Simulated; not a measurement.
# Bi: response to strain

Aim: deform Bi (zz strain of -3 %) and compute stress, forces and field gradients with LAPW, PAW and all-electron datasets made for the crystal.

Computed with an electronic-structure code (DFT PBE, scalar-relativistic, unless a step's input says otherwise).

## (1) The structure to begin with

The structure is monoclinic, space group C2/m (No. 12). The conventional cell has a = 6.673 Å, b = 6.111 Å, c = 3.300 Å, α = 90.00°, β = 110.41°, γ = 90.00°. Bi (site symmetry m) has 6 Bi at 3.15 to 3.31 Å as nearest neighbours.

Structure file:

```
CELL_PARAMETERS angstrom
3.33628 -3.05540 0.00000
3.33628 3.05540 0.00000
-1.15098 0.00000 3.09291
ATOMIC_POSITIONS crystal
Bi 0.25180 0.25180 0.14900
Bi 0.74820 0.74820 0.85100
```

Atoms are numbered in the order of the input: Bi1, Bi2.

## (2) After the deformation

Space group C2/m before, C2/m after.

## (3) LAPW, all electrons

The input, input.yaml:

```yaml
crystal:
  lattice:
    - [3.33628, -3.0554, 0.0]
    - [3.33628, 3.0554, 0.0]
    - [-1.15098, 0.0, 3.0001227]
  atoms:
    - { symbol: Bi, position: [0.2518, 0.2518, 0.149] }
    - { symbol: Bi, position: [0.7482, 0.7482, 0.851] }
kpoints:
  mp_grid: { grid: [8, 8, 11] }
  band_path:
    path:
      - [0.0, 0.0, 0.0]
      - [-0.4905380905, 0.4905380905, 0.0]
      - [-0.5094619095, -0.4905380905, 0.0]
      - [-0.5, -0.5, 0.0]
      - [0.0, 0.0, 0.0]
      - [-0.5, -0.5, 0.5]
      - [-0.6883714103, -0.3116285897, 0.5]
      - [-0.3116285897, 0.3116285897, 0.5]
      - [0.0, 0.0, 0.5]
    npoints: 5
scf:
  occupations: { method: fermi_dirac, width: 0.05 }
hamiltonian:
  xc: pbe
  pseudopotentials: { kind: all_electron, lapw: { basis_error: 0.00025 } }
output:
  forces: true
  stress: true
  eigenvalues: true
```

Started as:

```bash
$ dft run input.yaml --threads 1 --pin off --max-ram 3072MiB --backend cpu --events-out ev --progress --plain --runs-dir out
```

The log of the run, cut to the lines that bear on the results:

```text
LAPW: plane waves up to 7.806 Å⁻¹, error target 2.5e-4 eV per atom; small_component_spin mean_spin; Bi in spheres of 1.573 Å, 37 of its electrons in bands, Dirac shells []
[...]
Pseudopotentials: kind: all_electron
Pseudopotential: Bi, LAPW, valence charge 37, Koelling and Harmon's equation, gaussian nucleus
Functional definition: PBE
[...]
Crystal: 2 atoms, lattice volume = 61.165 Å³
Basis set: ecut = 232.17289202121245 eV, 481 PW (Γ), exchange–correlation at level 2
Bands: 45, of which v1, the nominal top of the filled ones, is band 37 counted from 1 (36 counted from 0)
Symmetry: 4 space group operations
Space group: C2/m (ITA 12), of the structure as read, at distance tolerance 3.9e-5 Å
k-points: 201 of 704
[...]
SCF iter   1: F=—  HF=-1171411.731660 eV  |F-HF|=—  |Δ(HF+E_count)|=         —  Δρ=6.95e-3  dr2=2.24e-2  ethr=3.02e-5  ⟨swp⟩=3.1  Hψ=57449  notcnv=0
[...]
SCF iter   7: F=-1171411.729617 eV  HF=-1171411.729617 eV  |F-HF|=1.91e-8  |Δ(HF+E_count)|=   5.47e-8  Δρ=3.48e-6  dr2=1.49e-8  ethr=9.18e-11  ⟨swp⟩=3.0  Hψ=27175  notcnv=0
[...]
NSCF: frozen V_eff on 41 k-points
SCF converged after 7 iterations
Free energy (F): -1171411.729617 eV
[...]
E sigma→0 (E₀):  -1171411.725345 eV
Entropy (-TS):   -0.008545 eV (-4.272 meV/atom)
Fermi energy:    16.103720 eV
[...]
--- Forces (eV/Å), atoms counted from 1 ---
  atom   1  Bi    -0.03638545    -0.00000000    -0.04823960
  atom   2  Bi     0.03638545     0.00000000     0.04823960
[...]
--- Stress (GPa, compression-positive) ---
        6.291920       0.000000      -0.997139
        0.000000       4.950399       0.000000
       -0.997139       0.000000       8.053793
  P = ⅓ Tr σ = 6.4320 GPa (64.320 kbar)
--- Band table (eV; the first three rows and the last of 201) ---
[...]
```

It took 1.9 min on 1 thread of Intel Xeon Platinum 8375C at 2.90GHz (Ice Lake), shared host; peak memory 0.93 GiB.

Read from it: pressure 6.43 GPa; no gap; largest force 0.060 eV/Å.

## (4) PAW with frozen cores

The input, input.yaml:

```yaml
crystal:
  lattice:
    - [3.33628, -3.0554, 0.0]
    - [3.33628, 3.0554, 0.0]
    - [-1.15098, 0.0, 3.0001227]
  atoms:
    - { symbol: Bi, position: [0.2518, 0.2518, 0.149] }
    - { symbol: Bi, position: [0.7482, 0.7482, 0.851] }
kpoints:
  mp_grid: { grid: [8, 8, 11] }
scf:
  occupations: { method: fermi_dirac, width: 0.05 }
hamiltonian:
  xc: pbe
  pseudopotentials: { kind: paw }
output:
  forces: true
  stress: true
  eigenvalues: true
  efg: { contact_densities: true }
  write_density: true
  write_potential: true
  elf: true
  volumetric_format: npy
```

Started as:

```bash
$ dft run input.yaml --threads 1 --pin off --max-ram 3072MiB --backend cpu --events-out ev --progress --plain --runs-dir out
```

The log of the run, cut to the lines that bear on the results:

```text
Bi: output.efg is read without spin–orbit coupling, which moves field gradients at and beside such atoms by some per cent and up to a factor of two; PAW files take it under magnetization.noncollinear and magnetization.spin_orbit
[...]
Pseudopotentials: kind: paw
Pseudopotential: Bi, paw, valence charge 15, recommended cutoff 420 eV (normal)
[... 1 set-up line as earlier in the session ...]
[...]
Crystal: 2 atoms, lattice volume = 61.165 Å³
Basis set: ecut = 420 eV, 1211 PW (Γ), exchange–correlation on 64×64×48 points (8 copies of the dense FFT grid, shifted against one another)
Bands: 19, of which v1, the nominal top of the filled ones, is band 15 counted from 1 (14 counted from 0)
[... 2 set-up lines as earlier in the session ...]
k-points: 201 of 704
[...]
  atom   1  Bi    -0.03652256    -0.00000000    -0.04849278
  atom   2  Bi     0.03652256     0.00000000     0.04849278
[...]
--- Stress (GPa, compression-positive) ---
        6.269721       0.000000      -0.998336
        0.000000       4.931777       0.000000
       -0.998336       0.000000       8.029847
  P = ⅓ Tr σ = 6.4104 GPa (64.104 kbar)
--- PAW observables at the nuclei: V_zz in 10²¹ V/m², potentials from the cell's mean, atoms counted from 1 ---
  atom   1  Bi V_zz =   -10.205233   η = 0.1697   by run symmetry: allowed
            electrostatic potential = -17833.444784 V   contact ρ = 17906395.561310 e/Å³
  atom   2  Bi V_zz =   -10.205233   η = 0.1697   by run symmetry: allowed
            electrostatic potential = -17833.444784 V   contact ρ = 17906395.561310 e/Å³
--- Band table (eV; the first three rows and the last of 201) ---
  k-point 0: bands = ["-11.1526", "-11.1224", "-11.0785", "-11.0253", "-10.8943", "-10.8621", "-10.8430", "-10.8394", "-10.8019", "-10.6896", "-1.8445", "2.8304", "8.5268", "8.6915", "14.4951", "15.4038", "15.8181", "16.6845", "17.0663"]
[...]
```

Run time: 16 s. Hardware: 1 thread of Intel Xeon Platinum 8375C at 2.90GHz (Ice Lake), shared host; peak memory 0.54 GiB.

Result: pressure 6.41 GPa; no gap; largest force 0.061 eV/Å; Vzz Bi1 -10.21 (η = 0.17) (10²¹ V/m²).

The fields are shown in the conventional cell of this run's space group, carried over from its grid by interpolation.

Density in a lattice plane of the grid's cell (edges 6.67 and 3.21 Å, at 0.000 of the third edge), which holds Bi.

Values in e/Å³, 6 rows by 12 columns:
```
0.19 0.34 0.82 0.74 0.28 0.11 0.12 0.52 4.52 7.76 3.85 0.45
0.10 0.13 0.20 0.22 0.18 0.14 0.17 0.60 3.25 3.79 0.93 0.19
0.06 0.09 0.21 0.45 0.54 0.31 0.20 0.31 0.54 0.45 0.21 0.09
0.10 0.19 0.93 3.79 3.25 0.60 0.17 0.14 0.18 0.22 0.20 0.13
0.19 0.45 3.85 7.76 4.52 0.52 0.12 0.11 0.28 0.74 0.82 0.34
0.25 0.60 3.82 5.07 1.48 0.22 0.09 0.22 1.48 5.07 3.82 0.60
```
Columns run along the first of these edges and rows up along the second, over one cell in 12 and 6 even steps from the bottom left corner. Atoms in the plane (fractional): Bi at (0.25, 0.15), Bi at (0.75, 0.85).

ELF in the same plane.

Ten even steps from '0' (0.09) to '9' (0.45):
```
998998899742279950203899
778899887532589920306998
446777776544699941269986
113467777776789998999863
013578899888788899887531
136899989998767777776431
468996214999644567777764
789960302998523578899887
999830205997224799889989
999951269984148996215999
```
Columns run along the first of these edges and rows up along the second, over one cell in 24 and 10 even steps from the bottom left corner. Atoms in the plane (fractional): Bi at (0.25, 0.15), Bi at (0.75, 0.85).

Both are smooth fields of the valence electrons: close to the nuclei they are not physical.

## (5) All-electron PAW on datasets made for the crystal

Changes to input.yaml since step 4:

```diff
@@ -14,3 +14,3 @@
   xc: pbe
-  pseudopotentials: { kind: paw }
+  pseudopotentials: { kind: all_electron, datasets: crystal }
 output:
@@ -20,5 +20 @@
   efg: { contact_densities: true }
-  write_density: true
-  write_potential: true
-  elf: true
-  volumetric_format: npy
```

Started as:

```bash
$ dft run input.yaml --threads 1 --pin off --max-ram 3072MiB --backend cpu --events-out ev --progress --plain --runs-dir out
```

The log of the run, cut to the lines that bear on the results:

```text
[...]
Bi: output.efg is read without spin–orbit coupling, which moves field gradients at and beside such atoms by some per cent and up to a factor of two; PAW files take it under magnetization.noncollinear and magnetization.spin_orbit
[...]
[... 1 set-up line as earlier in the session ...]
Pseudopotential: Bi, paw, valence charge 15, recommended cutoff 260 eV (normal), Koelling and Harmon's equation, gaussian nucleus
[... 1 set-up line as earlier in the session ...]
[...]
Crystal: 2 atoms, lattice volume = 61.165 Å³
Basis set: ecut = 260 eV, 577 PW (Γ), exchange–correlation on 48×48×36 points (8 copies of the dense FFT grid, shifted against one another)
Bands: 19, of which v1, the nominal top of the filled ones, is band 15 counted from 1 (14 counted from 0)
[... 2 set-up lines as earlier in the session ...]
k-points: 201 of 704
[...]
  atom   1  Bi    -0.03644719    -0.00000000    -0.04826234
  atom   2  Bi     0.03644719     0.00000000     0.04826234
[...]
--- Stress (GPa, compression-positive) ---
        6.291949       0.000000      -0.997022
        0.000000       4.950364       0.000000
       -0.997022       0.000000       8.054120
  P = ⅓ Tr σ = 6.4321 GPa (64.321 kbar)
--- PAW observables at the nuclei: V_zz in 10²¹ V/m², potentials from the cell's mean, atoms counted from 1 ---
  atom   1  Bi V_zz =   -10.241027   η = 0.1708   by run symmetry: allowed
            electrostatic potential = -17833.355957 V   contact ρ = 17893897.964362 e/Å³
  atom   2  Bi V_zz =   -10.241027   η = 0.1708   by run symmetry: allowed
            electrostatic potential = -17833.355957 V   contact ρ = 17893897.964362 e/Å³
--- Band table (eV; the first three rows and the last of 201) ---
  k-point 0: bands = ["-6.9657", "-6.9334", "-6.8898", "-6.8378", "-6.7052", "-6.6749", "-6.6540", "-6.6522", "-6.6146", "-6.5027", "2.3465", "7.0215", "12.7179", "12.8817", "18.6874", "19.5938", "20.0086"]
[...]
```

Run time: 61 s. Hardware: 1 thread of Intel Xeon Platinum 8375C at 2.90GHz (Ice Lake), shared host; peak memory 0.76 GiB.

Result: pressure 6.43 GPa; no gap; largest force 0.060 eV/Å; Vzz Bi1 -10.24 (η = 0.17) (10²¹ V/m²).

## (6) Side by side

Stress (GPa, compression positive):

```csv
method,xx,yy,zz,yz,xz,xy
LAPW,6.29,4.95,8.05,0.00,-1.00,0.00
PAW,6.27,4.93,8.03,0.00,-1.00,0.00
crystal datasets,6.29,4.95,8.05,0.00,-1.00,0.00
```

Forces (eV/Å):

```csv
atom,LAPW x,LAPW y,LAPW z,PAW x,PAW y,PAW z,crystal datasets x,crystal datasets y,crystal datasets z
Bi1,-0.036,0.000,-0.048,-0.037,0.000,-0.048,-0.036,0.000,-0.048
Bi2,0.036,0.000,0.048,0.037,0.000,0.048,0.036,0.000,0.048
```

```
          method  pressure (GPa)  largest force (eV/Å)  Vzz Bi1 (10²¹ V/m²)  SCF cycles, all passes
            LAPW            6.43                 0.060                    –                       7
             PAW            6.41                 0.061               -10.21                       6
crystal datasets            6.43                 0.060               -10.24                       8
```

## (7) Summary of results

| quantity | value |
| --- | --- |
| pressure | LAPW 6.43, PAW 6.41, crystal datasets 6.43 GPa |
| largest shear or deviatoric stress (LAPW) | 1.62 GPa |

What this shows: The largest part of the stress beyond the pressure is 1.62 GPa in size, in the zz component; the atoms are carried along and not relaxed. No run of the undeformed cell stands beside it, so the pressure holds what the given cell had before the change. PAW: stress within 0.02 GPa of LAPW, forces within 1 meV/Å. Crystal datasets: stress within 0.01 GPa of LAPW, forces within 1 meV/Å. Spin-orbit coupling is left out, though the cell holds Bi; in elements this heavy it can shift bands and gaps by tenths of an eV.
